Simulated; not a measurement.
# TaN: a jump of V, part 2 of 4

Aim: the barrier when V trades places with a neighbouring Ta vacancy in TaN, in a supercell of 12 host sites. The ends are relaxed and joined by a climbing-image nudged elastic band.

DFT PBE, scalar-relativistic, plane waves, PAW. Earlier steps stand in the parts before.

**4. Variant: ecutwfc 58.8 Ry, hubbard.sites [{species: V, l: d, u_eff: 8.0}], hubbard.double_counting fll**

input.yaml

```yaml
crystal:
  lattice:
    - [-2.6317805127, 4.5583775624, 0.0]
    - [5.2635610254, 0.0, 0.0]
    - [0.0, 0.0, -5.8436023298]
  atoms:
    - { symbol: V, position: [0.0, 0.0, 0.5], spin: 2.0 }
    - { symbol: Ta, position: [0.6666666667, 0.3333333333, 0.25] }
    - { symbol: Ta, position: [0.6666666667, 0.3333333333, 0.75] }
    - { symbol: Ta, position: [0.3333333333, 0.6666666667, 0.25] }
    - { symbol: Ta, position: [0.3333333333, 0.6666666667, 0.75] }
    - { symbol: "N", position: [0.0, 0.5, 0.5] }
    - { symbol: "N", position: [0.0, 0.5, 0.0] }
    - { symbol: "N", position: [0.5, 0.5, 0.5] }
    - { symbol: "N", position: [0.5, 0.5, 0.0] }
    - { symbol: "N", position: [0.5, 0.0, 0.5] }
    - { symbol: "N", position: [0.5, 0.0, 0.0] }
basis:
  ecutwfc: "58.8 Ry"
  xc_grid: 2
kpoints:
  mp_grid: { grid: [5, 5, 4], shift: [0.0, 0.0, 0.5] }
hamiltonian:
  xc: pbe
  hubbard: { sites: [{ species: V, l: d, u_eff: 8.0 }], double_counting: fll }
scf:
  occupations: { method: gaussian, width: 0.1 }
output:
  forces: true
  eigenvalues: true
magnetization:
  spin_polarized: true
relax:
  adjacent_minimum: "off"
  f_tol: 0.02
  max_steps: 60
```

Started as:

```console
$ dft run input.yaml --threads 4 --pin off --max-ram 10240MiB --backend cpu --events-out ev --progress --plain --runs-dir out
```

Output:

```text
Warning: RAYON_NUM_THREADS=4 ignored (pool sized by the plan → 4); use --threads N
V: projections on atomic orbitals take those of the free atom [Ne] 3s2 3p6 3d3 4s2, of charge +0.00 (hamiltonian.pseudopotentials.projection_atoms); the dataset's partial waves leave at most 5.8e-7 of an orbital's norm unspanned inside its sphere
Ta: projections on atomic orbitals take those of the free atom [Kr 4d10 4f14] 5s2 5p6 5d3 6s2, of charge +0.00 (hamiltonian.pseudopotentials.projection_atoms); the dataset's partial waves leave at most 6.0e-5 of an orbital's norm unspanned inside its sphere
N: projections on atomic orbitals take those of the free atom [He] 2s2 2p3, of charge +0.00 (hamiltonian.pseudopotentials.projection_atoms); the dataset's partial waves leave at most 9.3e-9 of an orbital's norm unspanned inside its sphere
Engine: dft, x86_64-unknown-linux-gnu
Pseudopotentials: kind: paw
Pseudopotential: V, paw, valence charge 13, recommended cutoff 420 eV (normal), V.paw
Pseudopotential: Ta, paw, valence charge 13, recommended cutoff 420 eV (normal), Ta.paw
Pseudopotential: N, paw, valence charge 5, recommended cutoff 420 eV (normal), N.paw
Functional definition: PBE
  parameter kappa = 0.804
  parameter beta = 0.06672455060314922
  exchange = pbe_x(kappa = kappa, mu = beta*pi^2/3)
  correlation = pbe_c(beta = beta)
Crystal: 11 atoms, lattice volume = 140.207 Å³
Basis set: ecut = 800.0147556320471 eV, 7179 PW (Γ), exchange–correlation on 100×100×108 points (8 copies of the dense FFT grid, shifted against one another)
Bands: 60, of which v1, the nominal top of the filled ones, is band 48 counted from 1 (47 counted from 0)
Symmetry: 24 space group operations
Space group: P6/mmm (ITA 191), of the structure as read, at distance tolerance 5.2e-5 Å
Magnetic group: BNS 191.233 (UNI 1463), of the structure as read, at distance tolerance 5.2e-5 Å
k-points: 10 of 100
Non-local potential: V, projectors of the file, l = 0: 3, l = 1: 2, l = 2: 3, l = 3: 1
Non-local potential: Ta, projectors of the file, l = 0: 3, l = 1: 2, l = 2: 2, l = 3: 1
Non-local potential: N, projectors of the file, l = 0: 2, l = 1: 2, l = 2: 1
PAW form: soft (Blöchl's): semilocal exchange-correlation on the pseudo side does not see the compensation charge
PAW one-centre angular grid: V, 590 points (default); XC on 64 Gauss nodes
PAW one-centre angular grid: Ta, 590 points (default); XC on 64 Gauss nodes
PAW one-centre angular grid: N, 110 points (default); XC on 64 Gauss nodes
Initial density: superposition of atomic densities (chi_scale 0.1, normalization cell, long waves kept (reshape's long-wave potential 0.04 eV rms))
Starting moments: Σ|m| = 2 μB on 1 of 11 sites
Initial wavefunctions: pseudopotential atomic-orbital guess
Functional: x = pbe(κ = 0.804, μ = 0.2195149727645171), c = pbe(β = 0.06672455060314922)
SCF iter   1: F=—  HF=-44950.185512 eV  |F-HF|=—  |Δ(HF+E_count)|=         —  Δρ=1.09e-1 (↑1.09e-1 ↓4.74e-2)  dr2=2.50e1  dr2_m=4.81e0  M=4.620 μB ∫|m|=4.655 μB  β_m=1.00  ethr=3.10e-3  ⟨swp⟩=6.7  Hψ=4756  notcnv=0  defer=2
preconditioner: auto → Kerker (q_TF=auto, 2.557 Å⁻¹)  [metal: Δε(μ)=0.072 eV  Ē_g=9.834 eV  σ=0.100 eV  W_gap=0.39  n_scr=40 (ndim 8)  ℏωp=23.3 eV  f_vac=0.023  D(μ)=3.66/eV (n_scr^D=22)]
spin=Collinear: Kerker preconditioning applied to the charge; magnetization (m = ρ↑ − ρ↓) channel mixes plain (no charge-response kernel on spin).
SCF iter   2: F=—  HF=-44948.347903 eV  |F-HF|=—  |Δ(HF+E_count)|=    1.84e0  Δρ=3.07e-2 (↑2.49e-2 ↓3.07e-2)  dr2=5.40e0  dr2_m=8.39e-2  M=4.321 μB ∫|m|=4.507 μB  β_m=0.30  ethr=3.10e-3  ⟨swp⟩=3.1  Hψ=2466  notcnv=0  defer=112
SCF iter   3: F=—  HF=-44948.206256 eV  |F-HF|=—  |Δ(HF+E_count)|=   1.42e-1  Δρ=2.57e-2 (↑2.57e-2 ↓1.81e-2)  dr2=7.61e-1  dr2_m=3.83e-1  M=4.010 μB ∫|m|=4.273 μB  β_m=0.30  ethr=3.10e-3  ⟨swp⟩=3.0  Hψ=1750  notcnv=0  defer=112
SCF iter   4: F=—  HF=-44948.459809 eV  |F-HF|=—  |Δ(HF+E_count)|=   2.54e-1  Δρ=1.26e-2 (↑6.84e-3 ↓1.26e-2)  dr2=7.49e-1  dr2_m=2.69e-2  M=4.153 μB ∫|m|=4.469 μB  β_m=1.00  ethr=8.01e-4  ⟨swp⟩=2.2  Hψ=2362  notcnv=0  defer=106
SCF iter   5: F=—  HF=-44948.582880 eV  |F-HF|=—  |Δ(HF+E_count)|=   1.23e-1  Δρ=5.75e-3 (↑3.78e-3 ↓5.75e-3)  dr2=2.05e-1  dr2_m=7.53e-3  M=4.114 μB ∫|m|=4.488 μB  β_m=0.30  ethr=7.89e-4  ⟨swp⟩=2.0  Hψ=1344  notcnv=0  defer=106
SCF iter   6: F=—  HF=-44948.639767 eV  |F-HF|=—  |Δ(HF+E_count)|=   5.69e-2  Δρ=1.28e-2 (↑1.28e-2 ↓4.42e-3)  dr2=2.15e-1  dr2_m=8.24e-2  M=3.974 μB ∫|m|=4.382 μB  β_m=0.30  ethr=2.16e-4  ⟨swp⟩=2.0  Hψ=2147  notcnv=0  defer=106
SCF iter   7: F=—  HF=-44948.708138 eV  |F-HF|=—  |Δ(HF+E_count)|=   6.84e-2  Δρ=7.69e-3 (↑7.69e-3 ↓3.12e-3)  dr2=8.62e-2  dr2_m=3.00e-2  M=3.998 μB ∫|m|=4.421 μB  β_m=1.00  ethr=2.16e-4  ⟨swp⟩=1.5  Hψ=1273  notcnv=0  defer=103
SCF iter   8: F=—  HF=-44948.777953 eV  |F-HF|=—  |Δ(HF+E_count)|=   6.98e-2  Δρ=1.05e-2 (↑1.05e-2 ↓1.98e-3)  dr2=2.17e-1  dr2_m=3.23e-2  M=4.122 μB ∫|m|=4.558 μB  β_m=1.00  ethr=9.08e-5  ⟨swp⟩=2.0  Hψ=2179  notcnv=0  defer=102
SCF iter   9: F=—  HF=-44948.789305 eV  |F-HF|=—  |Δ(HF+E_count)|=   1.14e-2  Δρ=3.25e-3 (↑1.25e-3 ↓3.25e-3)  dr2=1.11e-2  dr2_m=5.62e-3  M=4.047 μB ∫|m|=4.501 μB  β_m=0.30  ethr=9.08e-5  ⟨swp⟩=2.0  Hψ=1821  notcnv=0  defer=103
SCF iter  10: F=—  HF=-44948.825869 eV  |F-HF|=—  |Δ(HF+E_count)|=   3.66e-2  Δρ=4.35e-3 (↑4.35e-3 ↓2.14e-3)  dr2=1.31e-2  dr2_m=1.31e-2  M=4.022 μB ∫|m|=4.461 μB  β_m=0.30  ethr=1.16e-5  ⟨swp⟩=2.0  Hψ=1744  notcnv=0  defer=103
SCF iter  11: F=—  HF=-44948.857975 eV  |F-HF|=—  |Δ(HF+E_count)|=   3.21e-2  Δρ=4.08e-3 (↑4.08e-3 ↓1.39e-3)  dr2=1.86e-2  dr2_m=9.36e-3  M=4.019 μB ∫|m|=4.445 μB  β_m=0.30  ethr=1.16e-5  ⟨swp⟩=2.0  Hψ=1890  notcnv=0  defer=103
SCF iter  12: F=—  HF=-44948.886511 eV  |F-HF|=—  |Δ(HF+E_count)|=   2.85e-2  Δρ=5.07e-3 (↑5.07e-3 ↓8.14e-4)  dr2=4.38e-2  dr2_m=1.09e-2  M=4.010 μB ∫|m|=4.417 μB  β_m=0.30  ethr=1.16e-5  ⟨swp⟩=2.1  Hψ=1232  notcnv=0  defer=101
SCF iter  13: F=—  HF=-44948.914334 eV  |F-HF|=—  |Δ(HF+E_count)|=   2.78e-2  Δρ=7.11e-3 (↑7.11e-3 ↓5.73e-4)  dr2=1.15e-1  dr2_m=1.72e-2  M=3.975 μB ∫|m|=4.364 μB  β_m=0.30  ethr=1.16e-5  ⟨swp⟩=2.0  Hψ=1496  notcnv=0  defer=101
SCF iter  14: F=—  HF=-44949.012075 eV  |F-HF|=—  |Δ(HF+E_count)|=   9.77e-2  Δρ=2.01e-2 (↑2.01e-2 ↓2.14e-3)  dr2=1.09e0  dr2_m=1.13e-1  M=3.697 μB ∫|m|=4.062 μB  β_m=0.30  ethr=1.16e-5  ⟨swp⟩=1.7  Hψ=1561  notcnv=0  defer=101
SCF iter  15: F=—  HF=-44949.204171 eV  |F-HF|=—  |Δ(HF+E_count)|=   1.92e-1  Δρ=2.82e-2 (↑2.82e-2 ↓4.78e-3)  dr2=2.46e0  dr2_m=1.98e-1  M=3.310 μB ∫|m|=3.698 μB  β_m=0.30  ethr=1.16e-5  ⟨swp⟩=2.0  Hψ=1785  notcnv=0  defer=101
SCF iter  16: F=—  HF=-44949.664981 eV  |F-HF|=—  |Δ(HF+E_count)|=   4.61e-1  Δρ=3.20e-2 (↑3.20e-2 ↓8.61e-3)  dr2=3.80e0  dr2_m=1.99e-1  M=2.988 μB ∫|m|=3.492 μB  β_m=0.30  ethr=1.16e-5  ⟨swp⟩=2.4  Hψ=2029  notcnv=0  defer=101
SCF iter  17: F=—  HF=-44950.018871 eV  |F-HF|=—  |Δ(HF+E_count)|=   3.54e-1  Δρ=3.02e-2 (↑3.02e-2 ↓1.15e-2)  dr2=4.15e0  dr2_m=1.23e-1  M=2.933 μB ∫|m|=3.423 μB  β_m=0.30  ethr=1.16e-5  ⟨swp⟩=2.5  Hψ=2132  notcnv=0  defer=104
SCF iter  18: F=—  HF=-44950.192936 eV  |F-HF|=—  |Δ(HF+E_count)|=   1.74e-1  Δρ=2.78e-2 (↑2.78e-2 ↓1.39e-2)  dr2=4.22e0  dr2_m=6.80e-2  M=2.911 μB ∫|m|=3.383 μB  β_m=0.30  ethr=1.16e-5  ⟨swp⟩=2.2  Hψ=1844  notcnv=0  defer=106
Mixer restart at iter 18: flushing history
spin-set hold released at iteration 18 (site moments' squared step at or under half its running peak, from the soft ceiling on): the magnetisation degrees of freedom join the quasi-Newton model from the next iteration; the mixer history was flushed
SCF iter  19: F=—  HF=-44949.643318 eV  |F-HF|=—  |Δ(HF+E_count)|=   5.50e-1  Δρ=1.54e-2 (↑1.54e-2 ↓1.09e-2)  dr2=1.98e0  dr2_m=1.65e-2  M=2.966 μB ∫|m|=3.434 μB  β_m=0.52  ethr=1.16e-5  ⟨swp⟩=3.5  Hψ=2782  notcnv=0  defer=108
SCF iter  20: F=—  HF=-44949.177091 eV  |F-HF|=—  |Δ(HF+E_count)|=   4.66e-1  Δρ=5.77e-3 (↑5.77e-3 ↓4.79e-3)  dr2=2.79e-1  dr2_m=1.21e-2  M=3.013 μB ∫|m|=3.460 μB  β_m=0.69  ethr=1.16e-5  ⟨swp⟩=4.0  Hψ=3528  notcnv=0  defer=104
SCF iter  21: F=—  HF=-44949.111877 eV  |F-HF|=—  |Δ(HF+E_count)|=   6.52e-2  Δρ=2.76e-3 (↑2.76e-3 ↓1.46e-3)  dr2=2.25e-2  dr2_m=1.68e-3  M=3.015 μB ∫|m|=3.475 μB  β_m=0.85  ethr=1.16e-5  ⟨swp⟩=4.0  Hψ=2838  notcnv=0  defer=104
SCF iter  22: F=—  HF=-44949.116135 eV  |F-HF|=—  |Δ(HF+E_count)|=   4.26e-3  Δρ=8.34e-4 (↑8.34e-4 ↓5.45e-4)  dr2=3.14e-3  dr2_m=2.52e-4  M=3.036 μB ∫|m|=3.506 μB  β_m=0.91  ethr=1.16e-5  ⟨swp⟩=2.1  Hψ=2171  notcnv=0  defer=106
Mixer restart at iter 22: flushing history
SCF iter  23: F=—  HF=-44945.510704 eV  |F-HF|=—  |Δ(HF+E_count)|=         —  Δρ=1.79e-3 (↑1.79e-3 ↓6.25e-4)  dr2=6.35e-3  dr2_m=1.36e-3  M=3.131 μB ∫|m|=3.537 μB  β_m=1.00  ethr=3.30e-6  ⟨swp⟩=3.1  Hψ=2483  notcnv=0  defer=106
Mixer restart at iter 23: flushing history
SCF iter  24: F=—  HF=-44949.117506 eV  |F-HF|=—  |Δ(HF+E_count)|=    3.61e0  Δρ=1.68e-3 (↑1.68e-3 ↓7.95e-4)  dr2=5.80e-3  dr2_m=7.90e-4  M=3.085 μB ∫|m|=3.530 μB  β_m=0.91  ethr=5.26e-5  ⟨swp⟩=2.6  Hψ=1844  notcnv=0  defer=101
SCF iter  25: F=—  HF=-44949.117544 eV  |F-HF|=—  |Δ(HF+E_count)|=   3.75e-5  Δρ=8.15e-4 (↑8.15e-4 ↓7.56e-4)  dr2=2.97e-3  dr2_m=6.29e-5  M=3.087 μB ∫|m|=3.538 μB  β_m=0.75  ethr=6.11e-6  ⟨swp⟩=2.0  Hψ=2163  notcnv=0  defer=98
SCF iter  26: F=—  HF=-44949.116816 eV  |F-HF|=—  |Δ(HF+E_count)|=   7.28e-4  Δρ=2.75e-4 (↑2.75e-4 ↓8.70e-5)  dr2=2.83e-4  dr2_m=2.52e-5  M=3.078 μB ∫|m|=3.533 μB  β_m=0.87  ethr=3.12e-6  ⟨swp⟩=2.0  Hψ=2026  notcnv=0  defer=98
SCF iter  27: F=—  HF=-44949.116866 eV  |F-HF|=—  |Δ(HF+E_count)|=         —  Δρ=1.15e-4 (↑1.15e-4 ↓5.87e-5)  dr2=8.70e-5  dr2_m=3.49e-6  M=3.073 μB ∫|m|=3.532 μB  β_m=1.00  ethr=2.98e-7  ⟨swp⟩=2.0  Hψ=1737  notcnv=0  defer=98
Mixer restart at iter 27: flushing history
SCF iter  28: F=—  HF=-44950.446309 eV  |F-HF|=—  |Δ(HF+E_count)|=         —  Δρ=8.82e-2 (↑8.82e-2 ↓8.14e-3)  dr2=1.70e1  dr2_m=2.53e0  M=4.802 μB ∫|m|=4.990 μB  ethr=5.26e-5  ⟨swp⟩=2.1  Hψ=1620  notcnv=0  defer=98
Mixer restart at iter 28: flushing history
SCF iter  29: F=—  HF=-44949.116858 eV  |F-HF|=—  |Δ(HF+E_count)|=         —  Δρ=1.13e-4 (↑1.13e-4 ↓6.01e-5)  dr2=9.34e-5  dr2_m=2.80e-6  M=3.073 μB ∫|m|=3.532 μB  β_m=0.87  ethr=9.16e-8  ⟨swp⟩=3.6  Hψ=2100  notcnv=1  defer=95
SCF iter  30: F=—  HF=-44949.116864 eV  |F-HF|=—  |Δ(HF+E_count)|=   6.12e-6  Δρ=6.15e-5 (↑6.15e-5 ↓5.60e-5)  dr2=4.77e-5  dr2_m=7.95e-7  M=3.073 μB ∫|m|=3.532 μB  β_m=0.94  ethr=9.16e-8  ⟨swp⟩=2.0  Hψ=1760  notcnv=0  defer=95
SCF iter  31: F=—  HF=-44949.116869 eV  |F-HF|=—  |Δ(HF+E_count)|=   5.21e-6  Δρ=4.51e-5 (↑4.51e-5 ↓3.72e-5)  dr2=1.98e-5  dr2_m=1.07e-7  M=3.072 μB ∫|m|=3.532 μB  β_m=0.97  ethr=5.02e-8  ⟨swp⟩=2.0  Hψ=1787  notcnv=0  defer=95
SCF iter  32: F=-44949.116874 eV  HF=-44949.116876 eV  |F-HF|=1.25e-6  |Δ(HF+E_count)|=   6.22e-6  Δρ=3.01e-5 (↑3.01e-5 ↓1.99e-5)  dr2=6.71e-6  dr2_m=1.70e-7  M=3.072 μB ∫|m|=3.533 μB  ethr=1.05e-8  ⟨swp⟩=12.2  Hψ=6763  notcnv=0
SCF 1 converged in 32 iterations: F = -44949.116874 eV  dr2 = 6.71e-6
relax step   1: F+E_penalty+E_count = -44949.11687443 eV  Δ(F+E_penalty+E_count) = +0.000e0 eV  max|allowed force component| = 2.321e0 eV/Å  Δτ_max = 0.0000 Å  (32 SCF iters, dr2 threshold 1.00e-5 eV, accepted)
[... 13 lines left out ...]
relax step   2: F+E_penalty+E_count = -44949.30015532 eV  Δ(F+E_penalty+E_count) = -1.833e-1 eV  max|allowed force component| = 5.863e-1 eV/Å  Δτ_max = 0.0517 Å  (6 SCF iters, dr2 threshold 1.00e-4 eV, accepted)
[... 7 lines left out ...]
relax step   3: F+E_penalty+E_count = -44949.31194224 eV  Δ(F+E_penalty+E_count) = -1.179e-2 eV  max|allowed force component| = 1.677e-2 eV/Å  Δτ_max = 0.0104 Å  (4 SCF iters, dr2 threshold 2.15e-5 eV, accepted)
[... 9 lines left out ...]
relax step   4: F+E_penalty+E_count = -44949.31194474 eV  Δ(F+E_penalty+E_count) = -2.497e-6 eV  max|allowed force component| = 1.671e-2 eV/Å  Δτ_max = 0.0000 Å  (5 SCF iters, accepted)
SCF converged after 5 iterations
Magnetization: 2.9923 μB (48.9961 up, 46.0039 down)
Absolute magnetization: 3.5112 μB (∫|ρ↑−ρ↓|, with the PAW one-centre terms)
Spin contamination: 0.2284 ħ² per cell (⟨S²⟩ above its minimum at these occupations)
Per-site moments (μB) at R_I (Å): [(2.6365632784723365, 1.08560946149279), (-0.016985580754883895, 0.8577544555367045), (-0.016985580754883888, 0.8577544555367042), (-0.016985580754883826, 0.8577544555367045), (-0.01698558075488393, 0.8577544555367042), (-0.026982079971202656, 0.8813867793932655), (0.02479645313992785, 0.8577544555367042), (-0.026982079971202482, 0.8813867793932656), (0.02479645313992798, 0.8577544555367044), (-0.02698207997120255, 0.8813867793932655), (0.024796453139927822, 0.8577544555367044)]
Free energy (F): -44949.311945 eV
Harris-Foulkes:  -44949.311945 eV  (|F-HF|=3.07e-8)
Internal energy: -44949.290640 eV  (E = F + TS)
E sigma→0 (E₀):  -44949.301293 eV
Entropy (-TS):   -0.021304 eV (-1.937 meV/atom)
Fermi energy:    14.959288 eV
--- Per-component energies (eV) ---
  E_band       = -763.680266
  E_kinetic    = 2584.047992
  E_local      = -5766.029987  (includes V_loc(G=0)·N_el)
  E_nonlocal   = 292.889800
  E_hartree    = 2172.091129
  E_xc         = -1363.872315
  E_vxc        = -1438.557654  (∫ρ·V_xc dr)
  E_hubbard    = 1.653757  (on-site DFT+U / exact-exchange correction)
  E_vhub       = -10.052494  (the Hubbard potential's part of the band-sum identity)
  E_paw        = -35467.263070  (= ΣΔE_a)
  E_vpaw       = -770.169932  (= ΣTr[D̂ρ^β])
  E_aug_tail   = 0.000036  (compensation charges beyond the density's cutoff)
  E_ewald      = -7402.807983
  E_smearing   = -0.021304  (= −TS)
  E_closure    = -0.000000  (closes the sum)
  Σ components = -44949.311945   (vs F -44949.311945, Δ=0.00e0)
--- Forces (eV/Å), atoms counted from 1 ---
  atom   1  V      0.00000000     0.00000000     0.00000000
  atom   2  Ta    -0.00000000     0.00000000     0.01671019
  atom   3  Ta    -0.00000000     0.00000000    -0.01671019
  atom   4  Ta     0.00000000    -0.00000000     0.01671019
  atom   5  Ta    -0.00000000    -0.00000000    -0.01671019
  atom   6  N      0.00000000    -0.00000000     0.00000000
  atom   7  N      0.00000000     0.00000000     0.00000000
  atom   8  N      0.00000000    -0.00000000     0.00000000
  atom   9  N      0.00000000    -0.00000000     0.00000000
  atom  10  N      0.00000000     0.00000000     0.00000000
  atom  11  N      0.00000000    -0.00000000     0.00000000
  max |Σ_I F_I| component: 9.25e-18 eV/Å
--- Band table (eV; the first three rows and the last of 20) ---
  k-point 0 ↑: bands = ["-54.3413", "-54.3023", "-54.2985", "-54.2605", "-52.1306", "-26.2846", "-26.2846", "-25.3004", "-21.3906", "-21.2042", "-21.1767", "-21.1767", "-21.0454", "-21.0454", "-20.7800", "-20.7800", "-20.6822", "-20.6822", "-20.5786", "-20.4624", "-2.5910", "-0.5453", "-0.5453", "-0.1102", "0.3558", "0.3558", "5.4818", "6.6762", "7.5219", "7.5219", "8.5839", "8.5839", "8.8110", "8.8110", "8.8293", "8.8293", "9.2979", "9.2979", "9.4640", "9.6447", "10.6732", "11.9918", "11.9918", "12.3090", "12.3877", "12.3877", "13.2269", "14.0942", "14.9072", "14.9072", "15.1356", "15.1356", "15.4448", "16.2532", "16.2532", "16.5870", "17.1056", "17.1056", "18.0914", "18.7147"]
[... 3 lines left out ...]
Occupation matrices written to <dir>
--- Relaxed structure (4 steps of the walk, 4 accepted, 0 SCFs on fresh bases) ---
  F+E_penalty+E_count = -44949.31194474 eV   max|allowed force component| = 1.671e-2 eV/Å
  atoms:
    - { symbol: V, position: [7.073730894126e-35, -5.66604033156827e-35, 0.5] }
    - { symbol: Ta, position: [0.6666666666666667, 0.3333333333333333, 0.24292653727965474] }
    - { symbol: Ta, position: [0.6666666666666667, 0.3333333333333333, 0.7570734627203454] }
    - { symbol: Ta, position: [0.3333333333333333, 0.6666666666666666, 0.24292653727965474] }
    - { symbol: Ta, position: [0.3333333333333333, 0.6666666666666666, 0.7570734627203454] }
    - { symbol: N, position: [-8.330038304055617e-35, 0.49999999999999994, 0.5] }
    - { symbol: N, position: [-8.682124457156912e-35, 0.49999999999999994, -3.994899732903441e-36] }
    - { symbol: N, position: [0.5, 0.5, 0.5] }
    - { symbol: N, position: [0.5, 0.5, 3.994899732903442e-35] }
    - { symbol: N, position: [0.5, 2.7755575615628914e-17, 0.5] }
    - { symbol: N, position: [0.5, 2.7755575615628914e-17, -3.994899732903441e-36] }
```

It took 2.5 min on 4 threads of Intel Xeon at 2.50GHz (Skylake/Cascade Lake), shared host; peak memory 1.3 GiB.

```tsv
run	ending	energy change	gap (eV)	abs. moment (μB)	force (eV/Å)	cycles	time
step 2	converged	0	0.00	3.78	0.00	-	67 s
variant	converged	+326.1 meV/atom (Hubbard term changed: no physical gain or loss)	0.00	3.51	0.02	-	2.5 min
```

Changing the cutoff, Hubbard U and double counting of the Hubbard term moves the energy by +326.1 meV/atom, and the absolute moment goes from 3.78 to 3.51 μB. The U term adds an energy of its own, so the shift says nothing about which run is better.

**5. The cell after the jump, relaxed**

V now sits on the site that was empty.

input.yaml

```yaml
crystal:
  lattice:
    - [-2.6317805127, 4.5583775624, 0.0]
    - [5.2635610254, 0.0, 0.0]
    - [0.0, 0.0, -5.8436023298]
  atoms:
    - { symbol: V, position: [0.0, 0.0, 0.0], spin: 2.88 }
    - { symbol: Ta, position: [0.6666666667, 0.3333333333, 0.25] }
    - { symbol: Ta, position: [0.6666666667, 0.3333333333, 0.75] }
    - { symbol: Ta, position: [0.3333333333, 0.6666666667, 0.25] }
    - { symbol: Ta, position: [0.3333333333, 0.6666666667, 0.75] }
    - { symbol: "N", position: [0.0, 0.5, 0.5] }
    - { symbol: "N", position: [0.0, 0.5, 0.0] }
    - { symbol: "N", position: [0.5, 0.5, 0.5] }
    - { symbol: "N", position: [0.5, 0.5, 0.0] }
    - { symbol: "N", position: [0.5, 0.0, 0.5] }
    - { symbol: "N", position: [0.5, 0.0, 0.0] }
basis:
  ecutwfc: 420
  xc_grid: 2
kpoints:
  mp_grid: { grid: [5, 5, 4], shift: [0.0, 0.0, 0.5] }
hamiltonian:
  xc: pbe
scf:
  occupations: { method: gaussian, width: 0.1 }
output:
  forces: true
  stress: false
  eigenvalues: true
  populations: true
  write_density: true
  write_potential: true
  elf: true
  volumetric_format: npy
magnetization:
  spin_polarized: true
relax:
  adjacent_minimum: "off"
  f_tol: 0.02
  max_steps: 60
```

Started as:

```console
$ dft run input.yaml --threads 4 --pin off --max-ram 10240MiB --backend cpu --events-out ev --progress --plain --runs-dir out
```

Output, shortened:

```text
Warning: RAYON_NUM_THREADS=4 ignored (pool sized by the plan → 4); use --threads N
[...]
[... 5 set-up lines as earlier in the session ...]
[...]
Crystal: 11 atoms, lattice volume = 140.207 Å³
[...]
relax step   2: F+E_penalty+E_count = -44952.89654857 eV  Δ(F+E_penalty+E_count) = -1.343e-1 eV  max|allowed force component| = 2.806e-1 eV/Å  Δτ_max = 0.0418 Å  (10 SCF iters, dr2 threshold 1.00e-4 eV, accepted)
[...]
spin=Collinear: Kerker preconditioning applied to the charge; magnetization (m = ρ↑ − ρ↓) channel mixes plain (no charge-response kernel on spin).
[...]
SCF iter   3: F=—  HF=-44952.899558 eV  |F-HF|=—  |Δ(HF+E_count)|=   4.87e-5  Δρ=1.12e-4 (↑1.04e-4 ↓1.12e-4)  dr2=5.84e-5  dr2_m=1.30e-6  M=3.537 μB ∫|m|=3.779 μB  β_m=0.69  ethr=3.20e-7  ⟨swp⟩=2.0  Hψ=1660  notcnv=0
```

(Continued in part 3 of 4.)
